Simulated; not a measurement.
# NaHg2: response to strain

NaHg2 is deformed so: equal xx and yy strain of +2 %. What stress and forces result, by LAPW, PAW and all-electron datasets made for the crystal?

Program: an electronic-structure code. Level of theory: DFT PBEsol, scalar-relativistic. These are calculated values, not measurements.

**1. The system as given**

Symmetry: P6/mmm, No. 191, hexagonal system. Conventional cell: a = 5.029 Å, b = 5.029 Å, c = 3.230 Å, α = 90.00°, β = 90.00°, γ = 120.00°. Na (site symmetry 6/mmm) is surrounded by 2 Na at 3.23 Å and 12 Hg at 3.32 Å. Hg (site symmetry -6m2) has 5 Hg at 2.90 to 3.23 Å and 6 Na at 3.32 Å in its first shell of neighbours.

Coordinates:

```
Na Hg
1.0
     5.02900    0.00000    0.00000
    -2.51450    4.35524    0.00000
     0.00000    0.00000    3.23040
Na Hg
1 2
Direct
  0.00000 0.00000 0.00000
  0.33333 0.66667 0.50000
  0.66667 0.33333 0.50000
```

Atoms are numbered in the order of the input: Na1, Hg2, Hg3.

**2. After the deformation**

Space group P6/mmm before, P6/mmm after.

**3. Full-potential LAPW**

File input.yaml:

```yaml
crystal:
  lattice:
    - [5.1295792246, 0.0, 0.0]
    - [-2.5647896123, 4.4423459192, 0.0]
    - [0.0, 0.0, 3.2304]
  atoms:
    - { symbol: Na, position: [0.0, 0.0, 0.0] }
    - { symbol: Hg, position: [0.3333333333, 0.6666666667, 0.5] }
    - { symbol: Hg, position: [0.6666666667, 0.3333333333, 0.5] }
kpoints:
  mp_grid: { grid: [8, 8, 10] }
  band_path:
    path:
      - [0.0, 0.0, 0.0]
      - [0.5, 0.0, 0.0]
      - [0.3333333333, 0.3333333333, 0.0]
      - [0.0, 0.0, 0.0]
      - [0.0, 0.0, 0.5]
      - [0.5, 0.0, 0.5]
      - [0.3333333333, 0.3333333333, 0.5]
      - [0.0, 0.0, 0.5]
      - [0.5, 0.0, 0.5]
    npoints: 5
scf:
  occupations: { method: fermi_dirac, width: 0.05 }
hamiltonian:
  xc: pbesol
  pseudopotentials: { kind: all_electron, lapw: { basis_error: 0.001 } }
output:
  forces: true
  stress: true
  eigenvalues: true
```

Started as:

```bash
$ dft run input.yaml --threads 1 --pin off --max-ram 4096MiB --backend cpu --events-out ev --progress --plain --runs-dir out
```

Log:

```text
LAPW: plane waves up to 7.837 Å⁻¹, error target 1.0e-3 eV per atom; small_component_spin mean_spin; Na in spheres of 1.481 Å, 9 of its electrons in bands, Dirac shells []; Hg in spheres of 1.481 Å, 34 of its electrons in bands, Dirac shells []
Engine: dft
Pseudopotentials: kind: all_electron
Pseudopotential: Na, LAPW, valence charge 9, Koelling and Harmon's equation, gaussian nucleus
Pseudopotential: Hg, LAPW, valence charge 34, Koelling and Harmon's equation, gaussian nucleus
Functional definition: PBEsol
  exchange = pbesol_x
  correlation = pbesol_c
Crystal: 3 atoms, lattice volume = 73.612 Å³
Basis set: ecut = 234.00348857847217 eV, 609 PW (Γ), exchange–correlation at level 2
Bands: 47, of which v1, the nominal top of the filled ones, is band 39 counted from 1 (38 counted from 0)
Symmetry: 24 space group operations
Space group: P6/mmm (ITA 191), of the structure as read, at distance tolerance 4.2e-5 Å
k-points: 60 of 640
Non-local potential: Na, projectors of the file, none
Non-local potential: Hg, projectors of the file, none
Initial density: superposition of atomic densities (chi_scale 0.1, normalization cell, long waves kept (reshape's long-wave potential 0.00 eV rms))
Initial wavefunctions: plane waves of lowest kinetic energy (no species holds an atomic orbital)
Functional: x = pbesol(κ = 0.804, μ = 0.12345679012345678), c = pbesol(β = 0.046)
iter 1 solved again at ethr=1.80e-4 eV; its pass at ethr=1.00e-1 eV (dr2=1.38e-1 eV) is discarded
SCF iter   1: F=—  HF=-1071779.387841 eV  |F-HF|=—  |Δ(HF+E_count)|=         —  Δρ=1.26e-2  dr2=1.39e-1  ethr=1.80e-4  ⟨swp⟩=3.0  Hψ=17688  notcnv=0
preconditioner: auto → LDOS  [metal: Δε(μ)=0.060 eV  Ē_g=15.872 eV  σ=0.050 eV  W_gap=0.28  n_scr=26 (ndim 8)  ℏωp=24.1 eV  f_vac=0.222  D(μ)=1.17/eV (n_scr^D=6)  β→1.0]
iter 2 solved again at ethr=6.38e-6 eV; its pass at ethr=1.80e-4 eV (dr2=4.91e-3 eV) is discarded
SCF iter   2: F=—  HF=-1071779.416281 eV  |F-HF|=—  |Δ(HF+E_count)|=   2.84e-2  Δρ=2.36e-3  dr2=4.91e-3  ethr=6.38e-6  ⟨swp⟩=2.0  Hψ=15061  notcnv=0
SCF iter   3: F=—  HF=-1071779.178318 eV  |F-HF|=—  |Δ(HF+E_count)|=   2.38e-1  Δρ=2.47e-3  dr2=5.24e-3  ethr=6.38e-6  ⟨swp⟩=3.0  Hψ=9287  notcnv=0
SCF iter   4: F=—  HF=-1071779.175091 eV  |F-HF|=—  |Δ(HF+E_count)|=         —  Δρ=7.99e-4  dr2=6.06e-4  ethr=6.38e-6  ⟨swp⟩=2.0  Hψ=8027  notcnv=0
the basis was enlarged: its passes take 17.7 KiB over the memory plan, 1 of 1 planned eigensolver slots
SCF iter   5: F=—  HF=-1071779.174908 eV  |F-HF|=—  |Δ(HF+E_count)|=   1.83e-4  Δρ=1.85e-4  dr2=4.38e-5  ethr=7.87e-7  ⟨swp⟩=2.5  Hψ=8056  notcnv=0
SCF iter   6: F=—  HF=-1071779.174934 eV  |F-HF|=—  |Δ(HF+E_count)|=   2.59e-5  Δρ=3.09e-5  dr2=1.23e-6  ethr=5.69e-8  ⟨swp⟩=3.0  Hψ=8161  notcnv=0
SCF iter   7: F=—  HF=-1071779.174934 eV  |F-HF|=—  |Δ(HF+E_count)|=   2.92e-7  Δρ=8.44e-6  dr2=1.52e-7  ethr=1.59e-9  ⟨swp⟩=2.6  Hψ=8062  notcnv=0
SCF iter   8: F=-1071779.174934 eV  HF=-1071779.174934 eV  |F-HF|=6.05e-9  |Δ(HF+E_count)|=   2.71e-7  Δρ=3.17e-6  dr2=1.41e-8  ethr=1.97e-10  ⟨swp⟩=2.0  Hψ=8026  notcnv=0
SCF 1 converged in 8 iterations: F = -1071779.174934 eV  dr2 = 1.41e-8
NSCF: frozen V_eff on 41 k-points
SCF converged after 8 iterations
Free energy (F): -1071779.174934 eV
Harris-Foulkes:  -1071779.174934 eV  (|F-HF|=6.05e-9)
Internal energy: -1071779.166378 eV  (E = F + TS)
E sigma→0 (E₀):  -1071779.170656 eV
Entropy (-TS):   -0.008555 eV (-2.852 meV/atom)
Fermi energy:    12.508115 eV
--- Per-component energies (eV) ---
  E_band       = -3272.464870
  E_kinetic    = 1225423.613733
  E_xc         = -20357.434450
  E_electrostatic = -2276845.345661  (all electrons and nuclei)
  E_smearing   = -0.008555  (= −TS)
  E_closure    = 0.000000  (closes the sum)
  E_atoms      = -1071775.862618  (free atoms, spherical and without spin; not in F)
  Σ components = -1071779.174934   (vs F -1071779.174934, Δ=0.00e0)
  Basis errors (estimates in eV, not in F): energy 2.4e-4 per atom: plane waves 2.1e-4 (1.1e-4 summed), levels above the bands 1.0e-75, relativity 7.5e-9, radial functions 3.4e-5, core shells 1.2e-6; eigenvalues (radial functions only) 1.3e-4; not estimated: angular momenta, meshes, grids; target (lapw.basis_error) 1.0e-3; muffin-tin radii Na 1.481 Å, Hg 1.481 Å
--- Forces (eV/Å), atoms counted from 1 ---
  atom   1  Na     0.00000000    -0.00000000     0.00000000
  atom   2  Hg    -0.00000000    -0.00000000    -0.00000000
  atom   3  Hg    -0.00000000     0.00000000     0.00000000
  max |Σ_I F_I| component: 1.85e-17 eV/Å
--- Stress (GPa, compression-positive) ---
       -1.546570      -0.000000       0.000000
       -0.000000      -1.546570       0.000000
        0.000000       0.000000      -1.009664
  P = ⅓ Tr σ = -1.3676 GPa (-13.676 kbar)
--- Band table (eV; the first three rows and the last of 60) ---
  k-point 0: bands = ["-102.5811", "-102.5787", "-80.5801", "-80.5801", "-80.5791", "-80.5791", "-80.5791", "-80.5791", "-80.5773", "-80.5772", "-80.5771", "-80.5771", "-80.5771", "-80.5771", "-80.5770", "-80.5770", "-50.9872", "-50.9872", "-50.9480", "-50.9480", "-50.9350", "-50.9286", "-39.8114", "-11.8897", "-11.8892", "-11.8892", "4.4343", "4.7430", "5.2272", "5.2727", "5.2727", "5.5513", "5.5513", "5.6983", "5.6983", "6.2013", "6.2013", "12.0984", "13.6284", "13.6284", "16.0251", "16.0251", "16.2311", "20.1664", "23.4227", "27.1640", "27.1640"]
  k-point 1: bands = ["-102.5811", "-102.5787", "-80.5801", "-80.5801", "-80.5791", "-80.5791", "-80.5791", "-80.5791", "-80.5773", "-80.5772", "-80.5771", "-80.5771", "-80.5771", "-80.5771", "-80.5770", "-80.5770", "-50.9871", "-50.9871", "-50.9479", "-50.9479", "-50.9367", "-50.9302", "-39.8110", "-11.8974", "-11.8883", "-11.8883", "4.5090", "4.9027", "5.2751", "5.2751", "5.3557", "5.5606", "5.5606", "5.6328", "5.6328", "6.1594", "6.1594", "12.1937", "13.8338", "13.8338", "16.1656", "16.1656", "16.3583", "18.5843", "25.0897", "25.9911", "26.2503"]
  k-point 2: bands = ["-102.5810", "-102.5786", "-80.5801", "-80.5801", "-80.5791", "-80.5791", "-80.5791", "-80.5791", "-80.5773", "-80.5772", "-80.5771", "-80.5771", "-80.5771", "-80.5771", "-80.5770", "-80.5770", "-50.9867", "-50.9867", "-50.9476", "-50.9476", "-50.9411", "-50.9345", "-39.8098", "-11.9175", "-11.8859", "-11.8859", "4.6283", "5.2703", "5.2703", "5.4677", "5.4817", "5.4817", "5.5858", "5.5858", "5.7040", "6.0514", "6.0514", "12.5038", "14.4039", "14.4039", "16.1442", "16.5745", "16.5745", "16.7733", "23.1502", "24.2237", "24.2237"]
  k-point 59: bands = ["-102.5797", "-102.5794", "-80.5801", "-80.5801", "-80.5791", "-80.5791", "-80.5791", "-80.5790", "-80.5772", "-80.5772", "-80.5772", "-80.5771", "-80.5771", "-80.5771", "-80.5771", "-80.5770", "-50.9890", "-50.9697", "-50.9631", "-50.9498", "-50.9488", "-50.9437", "-39.8068", "-11.9694", "-11.8802", "-11.8801", "4.7783", "4.8420", "5.1040", "5.1546", "5.2400", "5.3942", "5.9081", "6.3572", "6.4053", "6.5519", "10.0007", "10.4485", "12.5915", "12.8797", "13.2432", "16.9729", "18.8913", "20.7363", "21.1131", "21.5184", "22.4007"]
```

It took 59 s on 1 thread of Arm Neoverse V1, shared host; peak memory 0.53 GiB.

Read from it: pressure -1.37 GPa; no gap.

**4. PAW on the default files**

File input.yaml:

```yaml
crystal:
  lattice:
    - [5.1295792246, 0.0, 0.0]
    - [-2.5647896123, 4.4423459192, 0.0]
    - [0.0, 0.0, 3.2304]
  atoms:
    - { symbol: Na, position: [0.0, 0.0, 0.0] }
    - { symbol: Hg, position: [0.3333333333, 0.6666666667, 0.5] }
    - { symbol: Hg, position: [0.6666666667, 0.3333333333, 0.5] }
kpoints:
  mp_grid: { grid: [8, 8, 10] }
scf:
  occupations: { method: fermi_dirac, width: 0.05 }
hamiltonian:
  xc: pbesol
  pseudopotentials: { kind: paw }
output:
  forces: true
  stress: true
  eigenvalues: true
  efg: { contact_densities: true }
```

Started as:

```bash
$ dft run input.yaml --threads 1 --pin off --max-ram 4096MiB --backend cpu --events-out ev --progress --plain --runs-dir out
```

Log:

```text
Hg: output.efg is read without spin–orbit coupling, which moves field gradients at and beside such atoms by some per cent and up to a factor of two; PAW files take it under magnetization.noncollinear and magnetization.spin_orbit
[... 1 set-up line as earlier in the session ...]
Pseudopotentials: kind: paw
Pseudopotential: Na, paw, valence charge 9, recommended cutoff 420 eV (normal)
Pseudopotential: Hg, paw, valence charge 20, recommended cutoff 420 eV (normal)
[... 3 set-up lines as earlier in the session ...]
Crystal: 3 atoms, lattice volume = 73.612 Å³
Basis set: ecut = 420 eV, 1433 PW (Γ), exchange–correlation on 72×72×48 points (8 copies of the dense FFT grid, shifted against one another)
Bands: 30, of which v1, the nominal top of the filled ones, is band 25 counted from 1 (24 counted from 0)
[... 2 set-up lines as earlier in the session ...]
k-points: 60 of 640
Non-local potential: Na, projectors of the file, l = 0: 3, l = 1: 2, l = 2: 1
Non-local potential: Hg, projectors of the file, l = 0: 3, l = 1: 2, l = 2: 2, l = 3: 1
PAW form: soft (Blöchl's): semilocal exchange-correlation on the pseudo side does not see the compensation charge
PAW frozen core: Na, regenerated for the run's functional, and the local potential with it (the file was generated under x = pbe(κ = 0.804, μ = 0.2195149727645171), c = pbe(β = 0.06672455060314922))
PAW frozen core: Hg, regenerated for the run's functional, and the local potential with it (the file was generated under x = pbe(κ = 0.804, μ = 0.2195149727645171), c = pbe(β = 0.06672455060314922))
PAW one-centre angular grid: Na, 110 points (default); XC on 64 Gauss nodes
PAW one-centre angular grid: Hg, 590 points (default); XC on 64 Gauss nodes
Initial density: superposition of atomic densities (neutral atoms: chi_scale 0, normalization atom), corrected by the library's trained network
Initial wavefunctions: pseudopotential atomic-orbital guess
[... 1 set-up line as earlier in the session ...]
SCF iter   1: F=—  HF=-28812.678368 eV  |F-HF|=—  |Δ(HF+E_count)|=         —  Δρ=3.53e-3  dr2=1.04e-2  ethr=1.77e-3  ⟨swp⟩=6.2  Hψ=6964  notcnv=0
preconditioner: auto → Kerker (q_TF=auto, 2.549 Å⁻¹)  [metal: Δε(μ)=0.050 eV  Ē_g=10.851 eV  σ=0.050 eV  W_gap=0.24  n_scr=26 (ndim 8)  ℏωp=21.6 eV  f_vac=0.006  D(μ)=1.11/eV (n_scr^D=6)]
SCF iter   2: F=—  HF=-28812.676649 eV  |F-HF|=—  |Δ(HF+E_count)|=   1.72e-3  Δρ=1.62e-3  dr2=3.51e-3  ethr=2.13e-5  ⟨swp⟩=2.7  Hψ=3235  notcnv=0
SCF iter   3: F=—  HF=-28812.675790 eV  |F-HF|=—  |Δ(HF+E_count)|=   8.59e-4  Δρ=6.92e-4  dr2=1.09e-3  ethr=7.15e-6  ⟨swp⟩=2.4  Hψ=2648  notcnv=0
SCF iter   4: F=—  HF=-28812.675455 eV  |F-HF|=—  |Δ(HF+E_count)|=   3.35e-4  Δρ=2.43e-4  dr2=1.06e-4  ethr=2.22e-6  ⟨swp⟩=2.0  Hψ=1908  notcnv=0
SCF iter   5: F=—  HF=-28812.675420 eV  |F-HF|=—  |Δ(HF+E_count)|=   3.51e-5  Δρ=8.55e-5  dr2=1.07e-5  ethr=2.16e-7  ⟨swp⟩=2.0  Hψ=2677  notcnv=0
SCF iter   6: F=—  HF=-28812.675427 eV  |F-HF|=—  |Δ(HF+E_count)|=   7.15e-6  Δρ=3.63e-5  dr2=1.46e-6  ethr=2.18e-8  ⟨swp⟩=2.0  Hψ=2712  notcnv=0  defer=1
SCF iter   7: F=—  HF=-28812.675426 eV  |F-HF|=—  |Δ(HF+E_count)|=   4.10e-7  Δρ=1.61e-5  dr2=2.56e-7  ethr=2.98e-9  ⟨swp⟩=2.2  Hψ=2943  notcnv=0  defer=2
SCF iter   8: F=-28812.675426 eV  HF=-28812.675426 eV  |F-HF|=7.02e-10  |Δ(HF+E_count)|=   7.49e-8  Δρ=3.46e-6  dr2=9.87e-9  ethr=2.04e-10  ⟨swp⟩=7.2  Hψ=6576  notcnv=0
SCF 1 converged in 8 iterations: F = -28812.675426 eV  dr2 = 9.87e-9
SCF converged after 8 iterations
Free energy (F): -28812.675426 eV
Harris-Foulkes:  -28812.675426 eV  (|F-HF|=7.02e-10)
Internal energy: -28812.666874 eV  (E = F + TS)
E sigma→0 (E₀):  -28812.671150 eV
Entropy (-TS):   -0.008552 eV (-2.851 meV/atom)
Fermi energy:    10.570627 eV
--- Per-component energies (eV) ---
  E_band       = -1111.038756
  E_kinetic    = 1329.235765
  E_local      = -7017.034426  (includes V_loc(G=0)·N_el)
  E_nonlocal   = 266.495045
  E_hartree    = 2905.575751
  E_xc         = -476.822653
  E_vxc        = -573.711536  (∫ρ·V_xc dr)
  E_paw        = -19854.483607  (= ΣΔE_a)
  E_vpaw       = -927.183170  (= ΣTr[D̂ρ^β])
  E_aug_tail   = 0.001766  (compensation charges beyond the density's cutoff)
  E_ewald      = -5966.346512
  E_core_change = 0.711996  (= ΣΔE_core)
  E_smearing   = -0.008552  (= −TS)
  E_closure    = -0.000000  (closes the sum)
  Σ components = -28812.675426   (vs F -28812.675426, Δ=0.00e0)
--- Forces (eV/Å), atoms counted from 1 ---
  atom   1  Na     0.00000000     0.00000000     0.00000000
  atom   2  Hg     0.00000000    -0.00000000    -0.00000000
  atom   3  Hg    -0.00000000     0.00000000     0.00000000
  max |Σ_I F_I| component: 1.85e-17 eV/Å
--- Stress (GPa, compression-positive) ---
       -1.546897      -0.000000       0.000000
       -0.000000      -1.546897       0.000000
        0.000000       0.000000      -1.005300
  P = ⅓ Tr σ = -1.3664 GPa (-13.664 kbar)
--- PAW observables at the nuclei: V_zz in 10²¹ V/m², potentials from the cell's mean, atoms counted from 1 ---
  atom   1  Na V_zz =    +0.547668   η = 0.0000   by run symmetry: allowed
            electrostatic potential = -982.573225 V   contact ρ = 5877.046578 e/Å³
  atom   2  Hg V_zz =    +9.829714   η = 0.0000   by run symmetry: allowed
            electrostatic potential = -16790.173167 V   contact ρ = 14111903.329514 e/Å³
  atom   3  Hg V_zz =    +9.829714   η = 0.0000   by run symmetry: allowed
            electrostatic potential = -16790.173167 V   contact ρ = 14111903.329514 e/Å³
--- Band table (eV; the first three rows and the last of 60) ---
  k-point 0: bands = ["-104.5245", "-104.5220", "-52.9278", "-52.9278", "-52.8887", "-52.8887", "-52.8737", "-52.8673", "-41.7221", "-13.7984", "-13.7971", "-13.7971", "2.4969", "2.8061", "3.2902", "3.3347", "3.3347", "3.6132", "3.6132", "3.7611", "3.7611", "4.2641", "4.2641", "10.1610", "11.6909", "11.6909", "14.0874", "14.0874", "14.2932", "18.2292"]
  k-point 1: bands = ["-104.5244", "-104.5220", "-52.9277", "-52.9277", "-52.8886", "-52.8886", "-52.8754", "-52.8690", "-41.7217", "-13.8061", "-13.7962", "-13.7962", "2.5716", "2.9658", "3.3371", "3.3371", "3.4188", "3.6225", "3.6225", "3.6956", "3.6956", "4.2222", "4.2222", "10.2564", "11.8962", "11.8962", "14.2278", "14.2278", "14.4203", "16.6468"]
  k-point 2: bands = ["-104.5243", "-104.5219", "-52.9274", "-52.9274", "-52.8883", "-52.8883", "-52.8799", "-52.8733", "-41.7205", "-13.8263", "-13.7938", "-13.7938", "2.6911", "3.3324", "3.3324", "3.5307", "3.5443", "3.5443", "3.6477", "3.6477", "3.7670", "4.1142", "4.1142", "10.5665", "12.4663", "12.4663", "14.2068", "14.6368", "14.6368", "14.8352"]
  k-point 59: bands = ["-104.5231", "-104.5227", "-52.9297", "-52.9103", "-52.9037", "-52.8885", "-52.8876", "-52.8843", "-41.7174", "-13.8784", "-13.7881", "-13.7879", "2.8403", "2.9049", "3.1662", "3.2169", "3.3028", "3.4570", "3.9708", "4.4197", "4.4680", "4.6138", "8.0633", "8.5111", "10.6544", "10.9419", "11.3061", "15.0353", "16.9533", "18.7985"]
```

It took 8.7 s on 1 thread of Arm Neoverse V1, shared host; peak memory 0.43 GiB.

Result: pressure -1.37 GPa; no gap; Vzz Na1 0.55 (η = 0.00), Hg2 9.83 (η = 0.00) (10²¹ V/m²).

(Continued in part 2 of 2.)
